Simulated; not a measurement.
# VRu: further runs on the relaxed cell

The task, for VRu: compute bands, density of states and charges and repeat the electronic structure at other levels of theory.

Program: an electronic-structure code. Level of theory: DFT PBE, scalar-relativistic, plane waves, PAW. These are calculated values, not measurements.

1 further run of the same task is left out (set aside as unsound or not needed).

## (1) The system as given

It takes space group Pm-3m (No. 221, cubic). The conventional cell has a = 3.008 Å, b = 3.008 Å, c = 3.008 Å, α = 90.00°, β = 90.00°, γ = 90.00°. Around V (site symmetry m-3m) lie 8 Ru at 2.60 Å. Ru (site symmetry m-3m) has 8 V at 2.60 Å as nearest neighbours.

Coordinates:

```
V Ru
1.0
     3.00797    0.00000    0.00000
     0.00000    3.00797    0.00000
     0.00000    0.00000    3.00797
V Ru
1 1
Cartesian
  1.5040 1.5040 1.5040
  0.0000 0.0000 0.0000
```

It is the result of an earlier relaxation at this level (volume 13.61 Å³/atom; gap on the mesh: none (metal), site moments up to 0.6 μB).

## (2) Bands, states and charges

The input, input.yaml:

```yaml
crystal:
  lattice:
    - [3.0079742338, 0.0, 0.0]
    - [0.0, 3.0079742338, 0.0]
    - [0.0, 0.0, 3.0079742338]
  atoms:
    - { symbol: V, position: [0.5, 0.5, 0.5], spin: 0.64 }
    - { symbol: Ru, position: [0.0, 0.0, 0.0] }
basis:
  ecutwfc: 420
kpoints:
  mp_grid: { grid: [14, 14, 14] }
  band_path:
    path:
      - [[0.0, 0.0, 0.0], [0.0, 0.5, 0.0], [0.5, 0.5, 0.0], [0.0, 0.0, 0.0], [0.5, 0.5, 0.5], [0.0, 0.5, 0.0]]
      - [[0.5, 0.5, 0.5], [0.5, 0.5, 0.0]]
    npoints: 14
hamiltonian:
  xc: pbe
scf:
  occupations: { method: gaussian, width: 0.1 }
output:
  forces: true
  stress: true
  eigenvalues: true
  populations: true
  dos: { projected: true, de: 0.02, nscf_kmesh: { grid: [21, 21, 21] } }
  bader: true
magnetization:
  spin_polarized: true
checkpoint:
  read: start.run
  write: ck
  compress: false
  write_wavefunctions: false
  write_every: 100000
```

What it wrote, shortened:

```text
Warning: checkpoint.read: spin seed differs: saved f141bec7f845…, current f1481dbab265…; the loaded state replaces the seed-built initial guess (but the starting_ns of a DFT+U solve that opens without the state's occupation matrices), so the run may converge into the producing seed's [...]
Warning: RAYON_NUM_THREADS=1 ignored (pool sized by the plan → 1); use --threads N
[...]
Pseudopotentials: kind: paw
Pseudopotential: V, paw, valence charge 13, recommended cutoff 420 eV (normal), V.paw
Pseudopotential: Ru, paw, valence charge 16, recommended cutoff 420 eV (normal), Ru.paw
Functional definition: PBE
[...]
Crystal: 2 atoms, lattice volume = 27.216 Å³
Basis set: ecut = 420 eV, 515 PW (Γ), exchange–correlation on 48×48×48 points (8 copies of the dense FFT grid, shifted against one another)
Bands: 19, of which v1, the nominal top of the filled ones, is band 15 counted from 1 (14 counted from 0)
Symmetry: 48 space group operations
Space group: Pm-3m (ITA 221), of the structure as read, at distance tolerance 3.0e-5 Å
Magnetic group: BNS 221.92 (UNI 1594), of the structure as read, at distance tolerance 3.0e-5 Å
k-points: 120 of 2744
[...]
Stability of the state it starts from, as read at its close in the collinear treatment: not read negative (Ritz values of 1 − χ₀K, real part plus size of imaginary part, from 0.72 to 1.0, by its mixing steps under the symmetry group of the SCF that read it); its run was given moments
Starting moments: Σ|m| = 0.64 μB on 1 of 2 sites; this step starts from the density that it was given
[...]
SCF iter   2: F=-8791.560967 eV  HF=-8791.560967 eV  |F-HF|=2.33e-10  |Δ(HF+E_count)|=  5.77e-10  Δρ=4.19e-7 (↑4.19e-7 ↓3.63e-7)  dr2=2.53e-10  dr2_m=2.11e-13  M=0.594 μB ∫|m|=0.713 μB  ethr=1.00e-12  ⟨swp⟩=3.9  Hψ=14717  notcnv=0
[...]
NSCF: frozen V_eff on 86 k-points
NSCF: frozen V_eff on 286 k-points
SCF converged after 2 iterations
Magnetization: 0.5943 μB (14.7972 up, 14.2028 down)
Absolute magnetization: 0.7139 μB (∫|ρ↑−ρ↓|, with the PAW one-centre terms)
Spin contamination: 0.0143 ħ² per cell (⟨S²⟩ above its minimum at these occupations)
Per-site moments (μB) at R_I (Å): [(0.5791390383645713, 1.074555116414931), (-0.051701076339969, 1.074555116414931)]
Free energy (F): -8791.560967 eV
[...]
E sigma→0 (E₀):  -8791.554209 eV
Entropy (-TS):   -0.013516 eV (-6.758 meV/atom)
Fermi energy:    20.554359 eV
[...]
--- Forces (eV/Å), atoms counted from 1 ---
  atom   1  V      0.00000000     0.00000000     0.00000000
  atom   2  Ru    -0.00000000    -0.00000000    -0.00000000
[...]
--- Stress (GPa, compression-positive) ---
       -0.014640       0.000000       0.000000
        0.000000      -0.014640       0.000000
        0.000000       0.000000      -0.014640
  P = ⅓ Tr σ = -0.0146 GPa (-0.146 kbar)
--- Band table (eV; the first three rows and the last of 240) ---
  k-point 0 ↑: bands = ["-52.6386", "-44.5407", "-22.5707", "-22.5707", "-22.5707", "-18.2724", "-18.2724", "-18.2724", "12.5625", "14.9290", "14.9290", "18.4210", "18.4210", "18.4210", "21.0790", "21.0790", "22.5549", "22.5549", "22.5549"]
[...]
--- Löwdin populations: 2 sites ---
  site symbol       q [e]    m [muB]
     0      V     12.6103     0.6704
     1     Ru     16.1406    -0.0806
  spilling = 0.008587 (of n_electrons = 29.000000)
--- Bader charges: 2 sites ---
  site symbol  charge [e]  shift [e]    m [muB]
     0      V      1.0168     0.0030     0.6101
     1     Ru     -1.0168     0.0030    -0.0158
  estimated error of the sums over rays = 4.1e-4 e
```

Run time: 26 s. Hardware: 1 thread of an Arm CPU, shared host; peak memory 0.45 GiB.

start.run is the saved state of the run that this one goes on from.

Site by site:

```tsv
atom	moment in the atom's sphere (μB)	Löwdin electrons	Bader charge (e)	Bader volume (Å³)
V1	0.58	12.61	+1.02	9.7
Ru2	-0.05	16.14	-1.02	17.6
```

The Löwdin counts miss 0.25 of the 29 electrons, which the atomic orbitals do not span, so they are no charges.

bands.tsv at the labelled points (eV, zero at the Fermi level; the bands nearest the Fermi level):

```
point  band 13 up  band 13 dn  band 14 up  band 14 dn  band 15 up  band 15 dn  band 16 up  band 16 dn
    Γ       -2.13       -1.99       -2.13       -1.99        0.53        0.82        0.53        0.82
    X       -2.21       -2.24       -1.95       -1.57       -0.85       -0.91       -0.63       -0.05
    M        0.20        0.20        0.22        0.48        0.72        0.87        0.76        0.87
    Γ       -2.13       -1.99       -2.13       -1.99        0.53        0.82        0.53        0.82
    R       -2.33       -1.89       -2.33       -1.89        0.31        0.29        0.31        0.29
    X       -2.21       -2.24       -1.95       -1.57       -0.85       -0.91       -0.63       -0.05
    R       -2.33       -1.89       -2.33       -1.89        0.31        0.29        0.31        0.29
    M        0.20        0.20        0.22        0.48        0.72        0.87        0.76        0.87
```

States per cell in windows of 1 eV, from dos.tsv and pdos.tsv (zero at the Fermi level):

```csv
from,to,total,V 4s,V 3d,Ru 5s,Ru 4d
-8,-7,0.08,0.03,0.00,0.04,0.00
-7,-6,0.22,0.08,0.00,0.11,0.01
-6,-5,1.33,0.19,0.23,0.25,0.64
-5,-4,2.68,0.16,0.60,0.15,1.73
-4,-3,3.00,0.03,0.77,0.06,2.09
-3,-2,2.94,0.08,0.84,0.11,1.83
-2,-1,1.55,0.12,0.56,0.06,0.71
-1,0,1.20,0.04,0.80,0.02,0.29
0,1,4.54,0.03,2.92,0.04,1.48
```

The solved bands begin to run out at 1.1 eV, so nothing above is shown.

Below -8 eV lie 16 or so more states.

## (3) The same geometry with r2SCAN

input.yaml, as its differences from that of step 2:

```diff
@@ -6,6 +6,6 @@
   atoms:
-    - { symbol: V, position: [0.5, 0.5, 0.5], spin: 0.64 }
+    - { symbol: V, position: [0.5, 0.5, 0.5], spin: 2.0 }
     - { symbol: Ru, position: [0.0, 0.0, 0.0] }
 basis:
-  ecutwfc: 420
+  ecutwfc: 500
 kpoints:
@@ -18,3 +18,3 @@
 hamiltonian:
-  xc: pbe
+  xc: r2scan
 scf:
@@ -30,7 +30 @@
   spin_polarized: true
-checkpoint:
-  read: start.run
-  write: ck
-  compress: false
-  write_wavefunctions: false
-  write_every: 100000
```

What it wrote:

```text
Warning: RAYON_NUM_THREADS=1 ignored (pool sized by the plan → 1); use --threads N
Engine: dft, aarch64-unknown-linux-gnu
[... 1 set-up line as earlier in the session ...]
Pseudopotential: V, paw, valence charge 13, recommended cutoff 500 eV (meta_gga), V.paw
Pseudopotential: Ru, paw, valence charge 16, recommended cutoff 500 eV (meta_gga), Ru.paw
Functional definition: r2SCAN
  parameter k0 = 0.174
  parameter k1 = 0.065
  parameter a1 = 4.9479
  exchange = r2scan_x(k0 = k0, k1 = k1, a1 = a1)
  correlation = r2scan_c
Crystal: 2 atoms, lattice volume = 27.216 Å³
Basis set: ecut = 500 eV, 739 PW (Γ), exchange–correlation on 96×96×96 points (64 copies of the dense FFT grid, shifted against one another)
Bands: 20, of which v1, the nominal top of the filled ones, is band 15 counted from 1 (14 counted from 0)
[... 2 set-up lines as earlier in the session ...]
Magnetic group: BNS 221.92 (UNI 1594), of the structure as read, at distance tolerance 3.0e-5 Å
k-points: 120 of 2744
Non-local potential: V, projectors of the file, l = 0: 3, l = 1: 2, l = 2: 3, l = 3: 1
Non-local potential: Ru, projectors of the file, l = 0: 3, l = 1: 2, l = 2: 2, l = 3: 1
PAW form: soft (Blöchl's): semilocal exchange-correlation on the pseudo side does not see the compensation charge
PAW frozen core: V, regenerated for the run's functional (the file was generated under x = pbe(κ = 0.804, μ = 0.2195149727645171), c = pbe(β = 0.06672455060314922))
PAW frozen core: Ru, regenerated for the run's functional (the file was generated under x = pbe(κ = 0.804, μ = 0.2195149727645171), c = pbe(β = 0.06672455060314922))
PAW one-centre angular grid: V, 590 points (default); XC on 160 Gauss nodes
PAW one-centre angular grid: Ru, 590 points (default); XC on 160 Gauss nodes
Initial density: superposition of atomic densities (chi_scale 0.1, normalization cell)
Starting moments: Σ|m| = 2 μB on 1 of 2 sites
Initial wavefunctions: pseudopotential atomic-orbital guess
Functional: x = r2scan, c = r2scan; τ floored in thin density (d = 2e-4 eV/Å³)
SCF iter   1: F=—  HF=-8809.140967 eV  |F-HF|=—  |Δ(HF+E_count)|=         —  Δρ=8.88e-2 (↑8.88e-2 ↓4.97e-2)  dr2=3.91e0  dr2_τ=5.19e-2  dr2_m=3.47e-1  M=0.953 μB ∫|m|=1.707 μB  β_m=0.57  ethr=3.10e-3  ⟨swp⟩=4.9  Hψ=18466  notcnv=0
Mixer restart at iter 1: flushing history
preconditioner: auto → none  [metal: Δε(μ)=0.011 eV  Ē_g=6.299 eV  σ=0.100 eV  W_gap=0.06  n_scr=6 (ndim 8)  ℏωp=25.7 eV  f_vac=0.000  D(μ)=1.75/eV (n_scr^D=18)  sad-step TF]
SCF iter   2: F=—  HF=-8808.408872 eV  |F-HF|=—  |Δ(HF+E_count)|=   7.32e-1  Δρ=4.86e-2 (↑4.86e-2 ↓3.13e-2)  dr2=1.42e0  dr2_τ=1.20e-2  dr2_m=5.87e-2  M=0.969 μB ∫|m|=1.742 μB  β_m=0.67  ethr=3.10e-3  ⟨swp⟩=2.7  Hψ=10032  notcnv=0  defer=221  κ⁻¹=1.0e0(r=1)
SCF iter   3: F=—  HF=-8808.262301 eV  |F-HF|=—  |Δ(HF+E_count)|=   1.47e-1  Δρ=1.13e-2 (↑1.13e-2 ↓1.09e-2)  dr2=7.08e-2  dr2_τ=1.22e-3  dr2_m=1.31e-3  M=0.934 μB ∫|m|=1.730 μB  β_m=1.00  ethr=3.10e-3  ⟨swp⟩=2.4  Hψ=8901  notcnv=0  defer=221  κ⁻¹=4.6e-2(r=2)
SCF iter   4: F=—  HF=-8808.370958 eV  |F-HF|=—  |Δ(HF+E_count)|=         —  Δρ=1.12e-2 (↑1.08e-2 ↓1.12e-2)  dr2=1.41e-2  dr2_τ=1.49e-3  dr2_m=2.01e-2  M=0.851 μB ∫|m|=1.500 μB  β_m=1.00  ethr=2.44e-4  ⟨swp⟩=2.4  Hψ=9062  notcnv=0  defer=215
Mixer restart at iter 4: flushing history
SCF iter   5: F=—  HF=-8808.384424 eV  |F-HF|=—  |Δ(HF+E_count)|=   1.35e-2  Δρ=6.25e-3 (↑6.15e-3 ↓6.25e-3)  dr2=6.82e-3  dr2_τ=5.47e-4  dr2_m=4.66e-3  M=0.829 μB ∫|m|=1.377 μB  β_m=1.00  ethr=4.86e-5  ⟨swp⟩=2.1  Hψ=7521  notcnv=0  defer=205  κ⁻¹=1.0e0(r=1)
SCF iter   6: F=—  HF=-8808.391234 eV  |F-HF|=—  |Δ(HF+E_count)|=   6.81e-3  Δρ=1.80e-3 (↑1.80e-3 ↓1.78e-3)  dr2=1.11e-3  dr2_τ=3.97e-5  dr2_m=3.52e-5  M=0.806 μB ∫|m|=1.239 μB  β_m=1.00  ethr=2.35e-5  ⟨swp⟩=2.5  Hψ=8505  notcnv=0  defer=208  κ⁻¹=4.4e-2(r=2)
SCF iter   7: F=—  HF=-8808.394734 eV  |F-HF|=—  |Δ(HF+E_count)|=   3.50e-3  Δρ=1.32e-3 (↑1.32e-3 ↓1.09e-3)  dr2=3.09e-4  dr2_τ=2.14e-5  dr2_m=1.31e-4  M=0.809 μB ∫|m|=1.238 μB  β_m=1.00  ethr=3.83e-6  ⟨swp⟩=2.2  Hψ=8136  notcnv=0  defer=189  κ⁻¹=1.1e-2(r=3)
SCF iter   8: F=—  HF=-8808.397588 eV  |F-HF|=—  |Δ(HF+E_count)|=   2.85e-3  Δρ=9.06e-4 (↑9.06e-4 ↓6.59e-4)  dr2=8.61e-5  dr2_τ=9.41e-6  dr2_m=9.78e-5  M=0.819 μB ∫|m|=1.283 μB  β_m=1.00  ethr=1.07e-6  ⟨swp⟩=2.0  Hψ=8102  notcnv=0  defer=190  κ⁻¹=2.4e-3(r=4)
SCF iter   9: F=—  HF=-8808.397832 eV  |F-HF|=—  |Δ(HF+E_count)|=   2.44e-4  Δρ=3.21e-4 (↑3.21e-4 ↓2.97e-4)  dr2=1.05e-5  dr2_τ=1.12e-6  dr2_m=1.33e-5  M=0.829 μB ∫|m|=1.343 μB  β_m=1.00  ethr=2.97e-7  ⟨swp⟩=2.1  Hψ=8243  notcnv=0  defer=190  κ⁻¹=5.4e-4(r=5)
SCF iter  10: F=—  HF=-8808.397946 eV  |F-HF|=—  |Δ(HF+E_count)|=   1.13e-4  Δρ=1.72e-4 (↑1.72e-4 ↓1.70e-4)  dr2=3.12e-6  dr2_τ=5.07e-7  dr2_m=4.50e-6  M=0.827 μB ∫|m|=1.334 μB  β_m=1.00  ethr=3.62e-8  ⟨swp⟩=2.0  Hψ=8408  notcnv=0  defer=190  κ⁻¹=8.2e-5(r=6)
SCF iter  11: F=—  HF=-8808.397973 eV  |F-HF|=—  |Δ(HF+E_count)|=   2.75e-5  Δρ=1.46e-4 (↑1.46e-4 ↓1.36e-4)  dr2=2.62e-6  dr2_τ=2.81e-7  dr2_m=2.53e-6  M=0.827 μB ∫|m|=1.329 μB  β_m=1.00  ethr=1.08e-8  ⟨swp⟩=2.0  Hψ=8038  notcnv=0  defer=190  κ⁻¹=8.0e-6(r=7)
SCF iter  12: F=—  HF=-8808.398002 eV  |F-HF|=—  |Δ(HF+E_count)|=   2.88e-5  Δρ=7.63e-5 (↑7.63e-5 ↓5.57e-5)  dr2=4.50e-7  dr2_τ=7.78e-8  dr2_m=8.42e-7  M=0.824 μB ∫|m|=1.304 μB  β_m=1.00  ethr=9.03e-9  ⟨swp⟩=3.0  Hψ=10898  notcnv=0  defer=190  κ⁻¹=1.4e-6(r=8)
SCF iter  13: F=—  HF=-8808.398011 eV  |F-HF|=—  |Δ(HF+E_count)|=   9.14e-6  Δρ=4.47e-5 (↑4.47e-5 ↓4.12e-5)  dr2=3.09e-8  dr2_τ=3.81e-8  dr2_m=4.40e-7  M=0.825 μB ∫|m|=1.308 μB  β_m=1.00  ethr=1.55e-9  ⟨swp⟩=2.1  Hψ=8387  notcnv=0  defer=190  κ⁻¹=1.5e-6(r=8)
SCF iter  14: F=—  HF=-8808.398017 eV  |F-HF|=—  |Δ(HF+E_count)|=   6.09e-6  Δρ=1.68e-5 (↑1.68e-5 ↓1.59e-5)  dr2=1.05e-8  dr2_τ=4.91e-9  dr2_m=5.74e-8  M=0.825 μB ∫|m|=1.313 μB  β_m=1.00  ethr=1.07e-10  ⟨swp⟩=3.0  Hψ=11466  notcnv=0  defer=190  κ⁻¹=9.6e-6(r=8)
SCF iter  15: F=—  HF=-8808.398018 eV  |F-HF|=—  |Δ(HF+E_count)|=   8.05e-7  Δρ=6.21e-6 (↑6.21e-6 ↓4.48e-6)  dr2=3.72e-9  dr2_τ=5.66e-10  dr2_m=5.77e-9  M=0.825 μB ∫|m|=1.316 μB  β_m=1.00  ethr=3.62e-11  ⟨swp⟩=3.0  Hψ=11775  notcnv=0  defer=190  κ⁻¹=1.8e-6(r=8)
SCF iter  16: F=—  HF=-8808.398018 eV  |F-HF|=—  |Δ(HF+E_count)|=   9.91e-8  Δρ=2.66e-6 (↑2.66e-6 ↓1.99e-6)  dr2=6.75e-10  dr2_τ=1.13e-10  dr2_m=1.08e-9  M=0.825 μB ∫|m|=1.316 μB  β_m=1.00  ethr=1.28e-11  ⟨swp⟩=2.0  Hψ=8336  notcnv=0  defer=190  κ⁻¹=6.7e-7(r=8)
SCF iter  17: F=-8808.398018 eV  HF=-8808.398018 eV  |F-HF|=5.71e-10  |Δ(HF+E_count)|=   2.89e-8  Δρ=1.36e-6 (↑1.36e-6 ↓8.57e-7)  dr2=1.43e-10  dr2_τ=1.97e-11  dr2_m=2.94e-10  M=0.825 μB ∫|m|=1.315 μB  ethr=2.33e-12  ⟨swp⟩=4.5  Hψ=19778  notcnv=0
SCF 1 converged in 17 iterations: F = -8808.398018 eV  dr2 = 1.43e-10
the search or the solves at the SCF's close seem to have found levels that the self-consistency loop had missed (the run counts 1). By its estimate they hold under 1e-12 electrons; where the run keeps them, the occupations were computed again with them
this state was not tested for a lower state beside it, because the mixer in use, unlike msr1, does not test its closes by its own steps (another_mixer; see scf.mixing.algorithm and scf.lower_state_search)
NSCF: frozen V_eff on 86 k-points
NSCF: frozen V_eff on 286 k-points
SCF converged after 17 iterations
Magnetization: 0.8254 μB (14.9127 up, 14.0873 down)
Absolute magnetization: 1.3154 μB (∫|ρ↑−ρ↓|, with the PAW one-centre terms)
Spin contamination: 0.0716 ħ² per cell (⟨S²⟩ above its minimum at these occupations)
Per-site moments (μB) at R_I (Å): [(0.9621831178112272, 1.074555116414931), (-0.2254926402122843, 1.074555116414931)]
Free energy (F): -8808.398018 eV
Harris-Foulkes:  -8808.398018 eV  (|F-HF|=5.71e-10)
Internal energy: -8808.388431 eV  (E = F + TS)
E sigma→0 (E₀):  -8808.393224 eV
Entropy (-TS):   -0.009587 eV (-4.794 meV/atom)
Fermi energy:    20.429788 eV
--- Per-component energies (eV) ---
  E_band       = -243.672370
  E_kinetic    = 849.625127
  E_local      = -2178.979875  (includes V_loc(G=0)·N_el)
  E_nonlocal   = 296.226441
  E_hartree    = 820.902473
  E_xc         = -311.195244
  E_vxc        = -451.688132  (∫ρ·V_xc dr)
  E_paw        = -4599.580030  (= ΣΔE_a)
  E_vpaw       = -431.828650  (= ΣTr[D̂ρ^β])
  E_aug_tail   = 0.000239  (compensation charges beyond the density's cutoff)
  E_vtau       = 31.167710  (kinetic-family band-sum trace: ∫τ·v_τ [+ j·A + Jᵃ·Aᵃ] dr)
  E_ewald      = -3684.810825
  E_core_change = -0.576737  (= ΣΔE_core)
  E_smearing   = -0.009587  (= −TS)
  E_closure    = 0.000000  (closes the sum)
  Σ components = -8808.398018   (vs F -8808.398018, Δ=0.00e0)
--- Forces (eV/Å), atoms counted from 1 ---
  atom   1  V     -0.00000000     0.00000000     0.00000000
  atom   2  Ru    -0.00000000     0.00000000    -0.00000000
  max |Σ_I F_I| component: 8.81e-30 eV/Å
--- Stress (GPa, compression-positive) ---
       -2.782777       0.000000       0.000000
        0.000000      -2.782777       0.000000
        0.000000       0.000000      -2.782777
  P = ⅓ Tr σ = -2.7828 GPa (-27.828 kbar)
--- Band table (eV; the first three rows and the last of 240) ---
  k-point 0 ↑: bands = ["-54.8049", "-47.5424", "-23.9406", "-23.9406", "-23.9406", "-20.1305", "-20.1305", "-20.1305", "12.0202", "14.6757", "14.6757", "18.1905", "18.1905", "18.1905", "21.1195", "21.1195", "22.3429", "22.3429", "22.3429", "29.9658"]
  k-point 1 ↑: bands = ["-54.8039", "-47.5419", "-23.9491", "-23.9385", "-23.9385", "-20.1405", "-20.1317", "-20.1317", "12.1340", "14.7323", "14.7571", "18.1800", "18.1800", "18.2326", "21.0223", "21.1547", "22.1590", "22.1590", "22.2831", "29.5232"]
  k-point 2 ↑: bands = ["-54.8014", "-47.5407", "-23.9729", "-23.9324", "-23.9324", "-20.1687", "-20.1352", "-20.1352", "12.4660", "14.8998", "14.9892", "18.1543", "18.1543", "18.3573", "20.7414", "21.2559", "21.6915", "21.6915", "22.1090", "28.4238"]
  k-point 119 ↓: bands = ["-54.9675", "-46.2393", "-24.3124", "-24.3124", "-24.3124", "-19.0337", "-19.0337", "-19.0337", "15.9735", "15.9735", "15.9735", "18.7891", "18.7891", "18.7891", "20.8524", "20.8524", "22.8346", "22.8346", "30.4767", "30.4767"]
--- Löwdin populations: 2 sites ---
  site symbol       q [e]    m [muB]
     0      V     12.5706     1.1063
     1     Ru     16.1627    -0.2856
  spilling = 0.009196 (of n_electrons = 29.000000)
--- Bader charges: 2 sites ---
  site symbol  charge [e]  shift [e]    m [muB]
     0      V      1.1175     0.0028     1.0097
     1     Ru     -1.1175     0.0028    -0.1843
  estimated error of the sums over rays = 4.6e-4 e
```

It took 61 s on 1 thread of an Arm CPU, shared host; peak memory 0.55 GiB.

Per atom:

```tsv
atom	moment in the atom's sphere (μB)	Löwdin electrons	Bader charge (e)	Bader volume (Å³)
V1	0.96	12.57	+1.12	9.4
Ru2	-0.23	16.16	-1.12	17.8
```

The Löwdin counts miss 0.27 of the 29 electrons, which the atomic orbitals do not span, so they are no charges.

From bands.tsv, the levels nearest the Fermi level at the path's corners, in eV from the Fermi level:

| point | band 13 up | band 13 dn | band 14 up | band 14 dn | band 15 up | band 16 up | band 15 dn | band 16 dn |
| --- | --- | --- | --- | --- | --- | --- | --- | --- |
| Γ | -2.24 | -2.01 | -2.24 | -2.01 | 0.69 | 0.69 | 1.23 | 1.23 |
| X | -2.21 | -2.45 | -1.97 | -1.25 | -0.92 | -0.92 | -1.06 | 0.44 |
| M | 0.22 | 0.33 | 0.46 | 0.81 | 0.70 | 0.70 | 0.87 | 0.87 |
| Γ | -2.24 | -2.01 | -2.24 | -2.01 | 0.69 | 0.69 | 1.23 | 1.23 |
| R | -2.63 | -1.64 | -2.63 | -1.64 | 0.56 | 0.56 | 0.42 | 0.42 |
| X | -2.21 | -2.45 | -1.97 | -1.25 | -0.92 | -0.92 | -1.06 | 0.44 |
| R | -2.63 | -1.64 | -2.63 | -1.64 | 0.56 | 0.56 | 0.42 | 0.42 |
| M | 0.22 | 0.33 | 0.46 | 0.81 | 0.70 | 0.70 | 0.87 | 0.87 |

Counts of states by energy window (eV from the Fermi level), total and by projection:

```
from  to  total  V 3d  Ru 5s  Ru 4d
  -8  -7   0.13  0.00   0.06   0.00
  -7  -6   0.27  0.01   0.12   0.02
  -6  -5   1.75  0.31   0.27   0.93
  -5  -4   2.60  0.59   0.09   1.75
  -4  -3   2.83  0.74   0.06   1.96
  -3  -2   2.82  0.82   0.11   1.71
  -2  -1   1.36  0.46   0.06   0.64
  -1   0   1.24  0.82   0.02   0.30
   0   1   3.54  2.18   0.02   1.26
   1   2   3.27  2.26   0.11   0.81
```

The solved bands begin to run out at 2.2 eV, so nothing above is shown.

Below -8 eV lie 16 or so more states.

[end of part 1 of 2]
